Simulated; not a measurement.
# ZrCd: ab initio molecular dynamics, part 3 of 3

Aim: for ZrCd, run short molecular dynamics at set temperatures.

DFT PBEsol, scalar-relativistic, plane waves, PAW. Earlier steps stand in the parts before.

### Step 14. The trajectory in numbers

Every 2 steps (energy changes from step 0; pressure with its kinetic part):

| time (fs) | T (K) | potential (meV/atom) | pressure (GPa) |
| --- | --- | --- | --- |
| 0.0 | 2850 | 0.0 | -0.3 |
| 6.0 | 2412 | 7.5 | -0.5 |
| 12.0 | 1913 | 20.1 | -0.6 |
| 18.0 | 2026 | 31.0 | -0.4 |
| 24.0 | 1573 | 44.7 | -0.4 |
| 30.0 | 1936 | 61.8 | 0.0 |
| 36.0 | 1858 | 79.0 | 0.2 |
| 42.0 | 2067 | 91.2 | 0.5 |
| 48.0 | 2181 | 101.5 | 0.7 |
| 54.0 | 2279 | 114.5 | 1.1 |
| 60.0 | 1951 | 123.5 | 1.0 |
| 66.0 | 2464 | 131.5 | 1.5 |
| 72.0 | 2814 | 138.7 | 1.9 |
| 78.0 | 2661 | 144.3 | 1.9 |
| 84.0 | 3048 | 147.2 | 2.2 |
| 90.0 | 2971 | 142.6 | 2.1 |
| 96.0 | 2367 | 136.4 | 1.7 |
| 102.0 | 2640 | 132.7 | 1.8 |
| 108.0 | 2317 | 134.7 | 1.7 |
| 114.0 | 2756 | 141.0 | 2.2 |
| 120.0 | 3192 | 151.2 | 2.8 |

Positions and forces at chosen times:

```xyz
20
Lattice="-3.142 6.284 0.000 -6.284 -3.142 0.000 0.000 0.000 9.036" Properties=species:S:1:pos:R:3:forces:R:3 pbc="T T T" time_fs=81.0 T_K=2932
Zr   -3.397    1.748    7.673    1.815   -0.204    0.246
Zr   -3.121    4.880    7.858   -0.126   -0.388    0.308
Zr   -6.480   -1.487    7.895    0.242    0.337    0.181
Zr   -6.115    1.789    7.899   -2.624   -0.956   -0.895
Zr   -6.149    4.913    7.476   -0.751    0.255    1.359
Zr   -4.932    3.180    0.802    0.922    1.421    2.221
Zr   -1.753    0.160    1.231   -0.230   -1.008   -1.039
Zr   -1.631    3.031    1.520   -0.580    1.306   -1.113
Zr   -8.139    3.186    1.278    1.232   -0.284   -1.106
Zr   -4.906    0.189    1.160    0.625   -1.129   -0.286
Cd   -3.242    1.384    3.577    0.457    1.080   -0.365
Cd   -3.347    4.859    3.472   -0.048   -1.052   -1.208
Cd   -6.353   -1.771    3.352    1.124    2.000   -0.770
Cd   -5.926    1.243    3.690   -2.151    1.197   -1.573
Cd   -6.431    4.918    3.743   -0.073   -0.732   -1.035
Cd   -4.826    0.043    5.614    0.053   -0.769    1.578
Cd   -4.961    3.319    5.451    0.782   -0.436    0.049
Cd   -1.148    0.321    5.301   -2.061   -0.578    2.895
Cd   -1.980    3.397    5.337    0.781   -1.046    0.572
Cd   -7.867    2.954    5.618    0.611    0.987   -0.021
20
Lattice="-3.142 6.284 0.000 -6.284 -3.142 0.000 0.000 0.000 9.036" Properties=species:S:1:pos:R:3:forces:R:3 pbc="T T T" time_fs=123.0 T_K=3519
Zr   -3.203    1.806    7.777    0.195   -0.297    0.002
Zr   -3.324    5.039    7.845    1.753   -0.773   -0.285
Zr   -6.266   -1.527    7.922    0.159    0.818   -0.219
Zr   -6.065    1.437    7.983   -1.909    0.913   -0.625
Zr   -6.096    4.847    7.480   -1.728    0.639    1.105
Zr   -4.798    3.506    0.765   -0.487   -0.904    1.798
Zr   -1.688    0.273    0.789   -0.486   -0.274    1.916
Zr   -1.918    3.174    1.561    1.130    1.201   -1.775
Zr   -8.059    3.341    1.449    1.111   -1.106   -1.480
Zr   -4.963    0.167    1.332    0.449   -0.179   -0.623
Cd   -3.260    1.510    3.324   -0.329   -0.134    1.004
Cd   -3.441    4.920    3.378    0.121   -0.904   -0.797
Cd   -6.410   -1.499    3.300   -0.574    0.636    0.522
Cd   -6.309    1.580    3.851   -0.720   -0.453   -1.653
Cd   -6.674    4.759    3.804    1.009    0.655   -1.740
Cd   -4.921   -0.082    5.620    0.075    0.738    0.470
Cd   -5.030    3.252    5.444    1.889   -0.305    0.488
Cd   -1.133    0.124    5.311   -1.869    0.637    1.587
Cd   -1.939    3.370    5.681    0.557   -0.201   -0.464
Cd   -7.851    3.232    5.646   -0.345   -0.708    0.768
```

Pair distribution functions g(r) over the second half, up to half the cell's height:

| r (Å) | Cd-Cd | Cd-Zr | Zr-Zr |
| --- | --- | --- | --- |
| 2.35 | 0.0 | 0.0 | 0.0 |
| 2.45 | 0.5 | 0.0 | 0.0 |
| 2.55 | 1.4 | 0.0 | 0.0 |
| 2.65 | 2.4 | 0.0 | 0.2 |
| 2.75 | 3.9 | 0.4 | 1.0 |
| 2.85 | 3.2 | 0.7 | 1.2 |
| 2.95 | 4.0 | 2.1 | 2.5 |
| 3.05 | 4.5 | 2.3 | 4.8 |
| 3.15 | 3.0 | 2.5 | 4.0 |
| 3.25 | 3.3 | 2.0 | 5.6 |
| 3.35 | 1.4 | 1.2 | 2.8 |
| 3.45 | 2.0 | 0.7 | 1.9 |

### Step 15. The last frame on a finer mesh

input.yaml

```yaml
crystal:
  lattice:
    - [-3.1420481022, 6.2840962044, 0.0]
    - [-6.2840962044, -3.1420481022, 0.0]
    - [0.0, 0.0, 9.0358459894]
  atoms:
    - { symbol: Zr, position: [0.4338597188, 0.2928117164, 0.8606522819] }
    - { symbol: Zr, position: [0.8530356678, 0.1023655651, 0.8681828826] }
    - { symbol: Zr, position: [0.2044529547, 0.8949014714, 0.8767354449] }
    - { symbol: Zr, position: [0.5689418861, 0.6806393935, 0.8834306999] }
    - { symbol: Zr, position: [0.0050878289, 0.4675412395, 0.8278246341] }
    - { symbol: Zr, position: [0.7517169891, 0.3876607815, 0.0846721733] }
    - { symbol: Zr, position: [0.1422331416, 0.1975701021, 0.0873114784] }
    - { symbol: Zr, position: [0.5262093368, 0.0421157692, 0.1727920259] }
    - { symbol: Zr, position: [0.9383082183, 0.8133213482, 0.1603237603] }
    - { symbol: Zr, position: [0.3372222461, 0.6211769288, 0.1473900019] }
    - { symbol: Cd, position: [0.3997788503, 0.3189214976, 0.3679104599] }
    - { symbol: Cd, position: [0.8453931522, 0.1248638807, 0.3737906396] }
    - { symbol: Cd, position: [0.2171412873, 0.9114728789, 0.3652550379] }
    - { symbol: Cd, position: [0.6026710036, 0.702629565, 0.4261804001] }
    - { symbol: Cd, position: [0.0307021461, 0.5466823938, 0.4209535838] }
    - { symbol: Cd, position: [0.302818465, 0.6316355389, 0.6219868015] }
    - { symbol: Cd, position: [0.7341626266, 0.4332874351, 0.6025353803] }
    - { symbol: Cd, position: [0.0878495886, 0.1363640866, 0.5877734154] }
    - { symbol: Cd, position: [0.5524856895, 0.0322824155, 0.6286927672] }
    - { symbol: Cd, position: [0.911166096, 0.7937630638, 0.624819273] }
basis:
  ecutwfc: 420
kpoints:
  mp_grid: { grid: [6, 6, 4] }
hamiltonian:
  xc: pbesol
scf:
  occupations: { method: fermi_dirac, width: 0.2585 }
output:
  forces: true
  stress: true
  eigenvalues: true
  populations: true
```

The run is started by

```sh
dft run input.yaml --threads 4 --pin off --max-ram 9216MiB --backend cpu --events-out ev --progress --plain --runs-dir out
```

The log of the run, cut to the lines that bear on the results:

```text
Warning: RAYON_NUM_THREADS=4 ignored (pool sized by the plan → 4); use --threads N
band count auto-derived: 204 (N_el = 320.0; filled up to band 160; 192 by the electrons, moments and atoms)
[...]
Pseudopotentials: kind: paw
Pseudopotential: Zr, paw, valence charge 12, recommended cutoff 420 eV (normal), Zr.paw
Pseudopotential: Cd, paw, valence charge 20, recommended cutoff 420 eV (normal), Cd.paw
Functional definition: PBEsol
[...]
     0     Zr     12.1626
     1     Zr     12.2525
     2     Zr     12.1997
     3     Zr     12.1746
     4     Zr     12.2890
     5     Zr     12.1117
     6     Zr     12.1816
     7     Zr     12.2860
     8     Zr     12.2181
     9     Zr     12.2128
    10     Cd     19.2470
    11     Cd     19.2589
    12     Cd     19.1959
    13     Cd     19.3052
    14     Cd     19.2754
    15     Cd     19.2383
    16     Cd     19.2352
    17     Cd     19.2732
    18     Cd     19.2609
    19     Cd     19.2298
  spilling = 0.016849 (of n_electrons = 320.000000)
```

Run time: 2.4 min. Hardware: 4 threads of Intel Xeon Platinum 8488C (Sapphire Rapids), shared host; peak memory 5 GiB.

Per atom:

| atom | Löwdin electrons |
| --- | --- |
| Zr1 | 12.16 |
| Zr2 | 12.25 |
| Zr3 | 12.20 |
| Zr4 | 12.17 |
| Zr5 | 12.29 |
| Zr6 | 12.11 |
| Zr7 | 12.18 |
| Zr8 | 12.29 |
| Zr9 | 12.22 |
| Zr10 | 12.21 |
| Cd11 | 19.25 |
| Cd12 | 19.26 |
| Cd13 | 19.20 |
| Cd14 | 19.31 |
| Cd15 | 19.28 |
| Cd16 | 19.24 |
| Cd17 | 19.24 |
| Cd18 | 19.27 |
| Cd19 | 19.26 |
| Cd20 | 19.23 |

The Löwdin counts miss 5.39 of the 320 electrons, which the atomic orbitals do not span, so they are no charges.

Against the trajectory's mesh the free energy moves by -0.2 meV/atom and the forces by up to 0.017 eV/Å.

### Step 16. What came out

This closing draws on all 3 parts.

```
                                                 quantity                 value
                mean temperature, second half (300 K run)    234 K, spread 22 K
                   mean pressure, second half (300 K run)               0.5 GPa
 mean potential energy above the perfect cell (300 K run)           24 meV/atom
        mean square move, first to last frame (300 K run)   Cd 0.02, Zr 0.01 Å²
                mean temperature, second half (900 K run)    696 K, spread 42 K
                   mean pressure, second half (900 K run)               0.5 GPa
 mean potential energy above the perfect cell (900 K run)           98 meV/atom
        mean square move, first to last frame (900 K run)   Cd 0.09, Zr 0.04 Å²
               mean temperature, second half (3000 K run)  2736 K, spread 315 K
                  mean pressure, second half (3000 K run)               2.0 GPa
mean potential energy above the perfect cell (3000 K run)          247 meV/atom
       mean square move, first to last frame (3000 K run)   Cd 0.20, Zr 0.17 Å²
```

What this shows: Over the second half of the 300 K run the temperature averages 234 K, with a standard deviation of 22 K. Among the stored frames no atom gets farther than 0.2 Å from its first place (drift of the whole removed), against a shortest distance of 3.02 Å, so within this short run the atoms stay near their sites. The coarse mesh of the trajectory leaves force errors of up to 0.04 eV/Å. Over the second half of the 900 K run the temperature averages 696 K, with a standard deviation of 42 K. Among the stored frames no atom gets farther than 0.4 Å from its first place (drift of the whole removed), against a shortest distance of 2.82 Å, so within this short run the atoms stay near their sites.
